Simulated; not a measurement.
# KHf2BiO6 (Fm-3m): single point from a Python script

What energy and properties does KHf2BiO6 (Fm-3m) have at the given structure? Aim: a single point, for KHf2BiO6 (Fm-3m), run from a script.

All numbers are computed with an electronic-structure code, driven from Python. Level of theory: DFT LDA, plane waves, PAW.

## 1. The structure

Symmetry: Fm-3m, No. 225, cubic system. Conventional cell: a = 8.262 Å, b = 8.262 Å, c = 8.262 Å, α = 90.00°, β = 90.00°, γ = 90.00°. K (site symmetry m-3m) is surrounded by 12 O at 2.92 Å. Hf (site symmetry -43m) is surrounded by 6 O at 2.07 Å. Bi (site symmetry m-3m) is surrounded by 12 O at 2.92 Å. Around O (site symmetry mmm) lie 2 Hf at 2.07 Å and 2 K at 2.92 Å and 2 Bi at 2.92 Å.

No structure file is read: the coordinates are typed or built in the script.

## 2. Script

Contents of khf2bio6_scf.py:

```python
"""SCF run for KHf2BiO6."""

from dataclasses import dataclass
import warnings

import dft as az
import numpy as np


@dataclass(frozen=True)
class Options:
    xc: str = "LDA"
    smearing: str = "fixed"


settings = Options()


def main() -> None:
    warnings.simplefilter("ignore", az.DeckWarning)

    system = (
        az.Lattice.fcc(8.26246948)
        .space_group(225)
        .atom("K", [0.5, 0.0, 0.0])
        .atom("Hf", [0.25, 0.75, 0.75])
        .atom("Bi", [0.0, 0.0, 0.0])
        .atom("O", [0.25, 0.75, 0.0])
        .primitive()
    )

    # functional, basis and sampling
    calc = (
        system.calculation()
        .functional(settings.xc)
        .pseudopotentials("paw")
        .occupations(settings.smearing)
        .kpoints(3)
        .basis(16 * az.Ha)
        .compute(forces=True)
    )
    res = calc.run()
    data = res.report

    n_atoms = len(data["lattice"]["sites"])
    print("F =", round(data["free_energy_ev"], 4), "eV for", n_atoms, "atoms")
    print("E(sigma -> 0) =", round(data["energy_sigma0_ev"], 4), "eV, TS =", round(data["entropy_ts_ev"], 5), "eV")
    print("closed by", data["closed_by"], "after", data["n_iterations"], "iterations")

    # forces in eV per angstrom
    forces = np.array(data["forces_ev_ang"])
    norms = np.linalg.norm(forces, axis=1)
    print("largest force {:.4f} eV/A on atom {}".format(norms.max(), norms.argmax()))
    print(np.array2string(forces, precision=4, suppress_small=True))

    for term in (az.EnergyTerm.SMEARING, az.EnergyTerm.DISPERSION):
        print(f"F without {term.name.lower()}: {az.free_energy_without(data, term):.5f} eV")


if __name__ == "__main__":
    main()
```

## 3. Launch

The run is started by

```
> python khf2bio6_scf.py
```

Log:

```text
F = -47877.8383 eV for 10 atoms
E(sigma -> 0) = -47877.8383 eV, TS = 0.0 eV
closed by deck_thresholds after 8 iterations
largest force 0.0000 eV/A on atom 1
[[ 0.  0. -0.]
 [ 0. -0.  0.]
 [-0.  0.  0.]
 [-0.  0.  0.]
 [-0.  0. -0.]
 [ 0.  0. -0.]
 [-0. -0. -0.]
 [ 0. -0. -0.]
 [ 0.  0. -0.]
 [-0.  0. -0.]]
F without smearing: -47877.83833 eV
F without dispersion: -47877.83833 eV
```

It took 2.7 s on 1 thread of Arm Neoverse V2, shared host; peak memory 0.47 GiB.

Lines on the test bed's own set-up are left out of the output.

## 4. The run's own record

The report of the run holds:

```
                                                                  item         value
                                                     SCF cycles in all             8
                                                       k-points solved             4
                                                           plane waves          2891
                                                                 bands            68
                                                     valence electrons           112
                                                      free energy (eV)  -47877.83833
                                                      Fermi level (eV)        10.171
lowest empty less highest filled level on the mesh, by band count (eV)         1.639
```

## 5. The same input on the command line

Run from a file, the same calculation prints its log.

Contents of input.yaml:

```yaml
crystal:
  lattice: { bravais: fcc, a: 8.26246948 }
  space_group: 225
  atoms:
    - { symbol: K, position: [0.5, 0.0, 0.0] }
    - { symbol: Hf, position: [0.25, 0.75, 0.75] }
    - { symbol: Bi, position: [0.0, 0.0, 0.0] }
    - { symbol: O, position: [0.25, 0.75, 0.0] }
  reduce_to_primitive: true
basis:
  ecutwfc: 435.3821799358
kpoints:
  mp_grid: { grid: [3, 3, 3] }
hamiltonian:
  xc: lda
  pseudopotentials: { kind: paw }
scf:
  occupations: { method: fixed }
output:
  forces: true
```

The run is started by

```
> dft run input.yaml --threads 1 --pin off --max-ram 3072MiB --backend cpu --events-out ev --progress --plain --runs-dir out
```

Log:

```text
Warning: RAYON_NUM_THREADS=1 ignored (pool sized by the plan → 1); use --threads N
crystal.space_group: 225 is read as Fm-3m: the typed cell holds K4Hf8Bi4O24 (K 4b, Hf 8c, Bi 4a, O 24d). Least distances (Å): K–K 5.842, K–Hf 3.578, K–Bi 4.131, K–O 2.921, Hf–Hf 4.131, Hf–Bi 3.578, Hf–O 2.066, Bi–Bi 5.842, Bi–O 2.921, O–O 2.921
crystal.space_group generates its sites in this order, which a site index counts, at these fractional coordinates of the primitive cell where crystal.reduce_to_primitive is true, and else of the cell that is read (crystal.supercell repeats the list replica by replica, and crystal.defects acts on that): 0: K [0.500000, 0.500000, 0.500000]; 1: Hf [0.250000, 0.250000, 0.250000]; 2: Hf [0.750000, 0.750000, 0.750000]; 3: Bi [0.000000, 0.000000, 0.000000]; 4: O [0.500000, 0.500000, 0.000000]; 5: O [0.500000, 0.000000, 0.000000]; 6: O [0.000000, 0.500000, 0.500000]; 7: O [0.000000, 0.500000, 0.000000]; 8: O [0.500000, 0.000000, 0.500000]; 9: O [0.000000, 0.000000, 0.500000];
Engine: dft, aarch64-unknown-linux-gnu
Pseudopotentials: kind: paw
Pseudopotential: K, paw, valence charge 9, recommended cutoff 420 eV (normal), K.paw
Pseudopotential: Hf, paw, valence charge 26, recommended cutoff 420 eV (normal), Hf.paw
Pseudopotential: Bi, paw, valence charge 15, recommended cutoff 420 eV (normal), Bi.paw
Pseudopotential: O, paw, valence charge 6, recommended cutoff 420 eV (normal), O.paw
Functional definition: SPW92
  exchange = slater_x
  correlation = pw_c
Crystal: 10 atoms, lattice volume = 141.016 Å³
Basis set: ecut = 435.3821799358 eV, 2891 PW (Γ)
Bands: 68, of which v1, the nominal top of the filled ones, is band 56 counted from 1 (55 counted from 0)
Symmetry: 48 space group operations
Space group: Fm-3m (ITA 225), of the structure as read, at distance tolerance 5.2e-5 Å
k-points: 4 of 27
Non-local potential: K, projectors of the file, l = 0: 3, l = 1: 2, l = 2: 2
Non-local potential: Hf, projectors of the file, l = 0: 3, l = 1: 2, l = 2: 2, l = 3: 3
Non-local potential: Bi, projectors of the file, l = 0: 2, l = 1: 2, l = 2: 2, l = 3: 2
Non-local potential: O, projectors of the file, l = 0: 2, l = 1: 2, l = 2: 1
PAW form: soft (Blöchl's): semilocal exchange-correlation on the pseudo side does not see the compensation charge
PAW frozen core: K, regenerated for the run's functional, and the local potential with it (the file was generated under x = pbe(κ = 0.804, μ = 0.2195149727645171), c = pbe(β = 0.06672455060314922))
PAW frozen core: Hf, regenerated for the run's functional, and the local potential with it (the file was generated under x = pbe(κ = 0.804, μ = 0.2195149727645171), c = pbe(β = 0.06672455060314922))
PAW frozen core: Bi, regenerated for the run's functional, and the local potential with it (the file was generated under x = pbe(κ = 0.804, μ = 0.2195149727645171), c = pbe(β = 0.06672455060314922))
PAW frozen core: O, regenerated for the run's functional, and the local potential with it (the file was generated under x = pbe(κ = 0.804, μ = 0.2195149727645171), c = pbe(β = 0.06672455060314922))
PAW one-centre angular grid: K, 110 points (default); XC on 64 Gauss nodes
PAW one-centre angular grid: Hf, 590 points (default); XC on 64 Gauss nodes
PAW one-centre angular grid: Bi, 590 points (default); XC on 64 Gauss nodes
PAW one-centre angular grid: O, 110 points (default); XC on 64 Gauss nodes
Initial density: superposition of atomic densities (neutral atoms: chi_scale 0, normalization atom), corrected by the library's trained network
Initial wavefunctions: pseudopotential atomic-orbital guess
Functional: x = slater, c = lda
SCF iter   1: F=—  HF=-47877.943797 eV  |F-HF|=—  |Δ(HF+E_count)|=         —  Δρ=1.78e-2  dr2=4.15e-1  ethr=1.77e-3  ⟨swp⟩=4.8  Hψ=774  notcnv=0  defer=37
preconditioner: auto → Resta (q_TF=auto, 2.626 Å⁻¹)  ε∞=4.4  [insulator: Δε(μ)=1.528 eV  Ē_g=17.518 eV  n_scr=50 (ndim 8)  ℏωp=32.5 eV  f_vac=0.022  ε∞_Penn≈4.4]
SCF iter   2: F=—  HF=-47877.850350 eV  |F-HF|=—  |Δ(HF+E_count)|=   9.34e-2  Δρ=5.77e-3  dr2=3.37e-2  ethr=3.71e-4  ⟨swp⟩=2.2  Hψ=474  notcnv=0  defer=37
SCF iter   3: F=—  HF=-47877.841559 eV  |F-HF|=—  |Δ(HF+E_count)|=   8.79e-3  Δρ=2.48e-3  dr2=8.74e-3  ethr=3.01e-5  ⟨swp⟩=2.5  Hψ=430  notcnv=0  defer=33
automatic band count: iteration 3 solves 67 bands in place of 68: the levels show a gap, and the empty bands left out lie too high to hold charge; the band table lists the bands solved (type scf.n_extra_bands for more)
SCF iter   4: F=—  HF=-47877.838906 eV  |F-HF|=—  |Δ(HF+E_count)|=   2.65e-3  Δρ=7.13e-4  dr2=7.56e-4  ethr=7.81e-6  ⟨swp⟩=3.0  Hψ=400  notcnv=0  defer=33
SCF iter   5: F=—  HF=-47877.838340 eV  |F-HF|=—  |Δ(HF+E_count)|=   5.65e-4  Δρ=2.00e-4  dr2=9.72e-5  ethr=6.75e-7  ⟨swp⟩=2.0  Hψ=423  notcnv=0  defer=29
SCF iter   6: F=—  HF=-47877.838333 eV  |F-HF|=—  |Δ(HF+E_count)|=   7.57e-6  Δρ=5.89e-5  dr2=1.29e-5  ethr=8.68e-8  ⟨swp⟩=2.2  Hψ=387  notcnv=0  defer=21
SCF iter   7: F=—  HF=-47877.838327 eV  |F-HF|=—  |Δ(HF+E_count)|=   5.33e-6  Δρ=1.42e-5  dr2=5.88e-7  ethr=1.15e-8  ⟨swp⟩=2.0  Hψ=419  notcnv=0  defer=22
SCF iter   8: F=-47877.838327 eV  HF=-47877.838327 eV  |F-HF|=5.57e-9  |Δ(HF+E_count)|=   2.84e-7  Δρ=3.83e-6  dr2=1.86e-8  ethr=1.26e-10  ⟨swp⟩=4.2  Hψ=959  notcnv=0
SCF 1 converged in 8 iterations: F = -47877.838327 eV  dr2 = 1.86e-8
SCF converged after 8 iterations
Free energy (F): -47877.838327 eV
Harris-Foulkes:  -47877.838327 eV  (|F-HF|=5.57e-9)
Internal energy: -47877.838327 eV  (E = F + TS)
E sigma→0 (E₀):  -47877.838327 eV
Fermi energy:    10.170759 eV
--- Per-component energies (eV) ---
  E_band       = -350.896958
  E_kinetic    = 2435.004618
  E_local      = -16848.724716  (includes V_loc(G=0)·N_el)
  E_nonlocal   = -1578.672920
  E_hartree    = 7375.776118
  E_xc         = -1311.571336
  E_vxc        = -1397.912580  (∫ρ·V_xc dr)
  E_paw        = -25350.200099  (= ΣΔE_a)
  E_vpaw       = 2287.839956  (= ΣTr[D̂ρ^β])
  E_aug_tail   = 0.013615  (compensation charges beyond the density's cutoff)
  E_ewald      = -12605.212237
  E_core_change = 5.748629  (= ΣΔE_core)
  E_smearing   = -0.000000  (= −TS)
  E_closure    = 0.000000  (closes the sum)
  Σ components = -47877.838327   (vs F -47877.838327, Δ=0.00e0)
--- Forces (eV/Å), atoms counted from 1 ---
  atom   1  K      0.00000000    -0.00000000    -0.00000000
  atom   2  Hf     0.00000000    -0.00000000     0.00000000
  atom   3  Hf    -0.00000000     0.00000000     0.00000000
  atom   4  Bi    -0.00000000    -0.00000000     0.00000000
  atom   5  O      0.00000000     0.00000000    -0.00000000
  atom   6  O      0.00000000    -0.00000000    -0.00000000
  atom   7  O     -0.00000000     0.00000000     0.00000000
  atom   8  O      0.00000000    -0.00000000    -0.00000000
  atom   9  O     -0.00000000     0.00000000     0.00000000
  atom  10  O      0.00000000     0.00000000     0.00000000
  max |Σ_I F_I| component: 2.17e-19 eV/Å
```

It took 2.8 s on 1 thread of Arm Neoverse V2, shared host; peak memory 0.39 GiB.

Script and command line differ by 0.000 meV in the energy.

## 6. Results

| quantity | value |
| --- | --- |
| free energy | -47877.8383 eV (-4787.7838 eV/atom) |
| gap on the mesh | 1.64 eV |
| largest force | 0.000 eV/Å |

In words: On the mesh the gap is 1.64 eV; the true edges may lie between its points. Spin-orbit coupling is missing; it shifts edges that sit on the heavy atoms' p or d states. All forces vanish by symmetry. The run is spin-unpolarised. Energy and stress may still move on a finer k-point mesh. Spin-orbit coupling, which matters for elements this heavy, is left out. The structure comes from a database of computed cells and needn't be a stable or known phase.
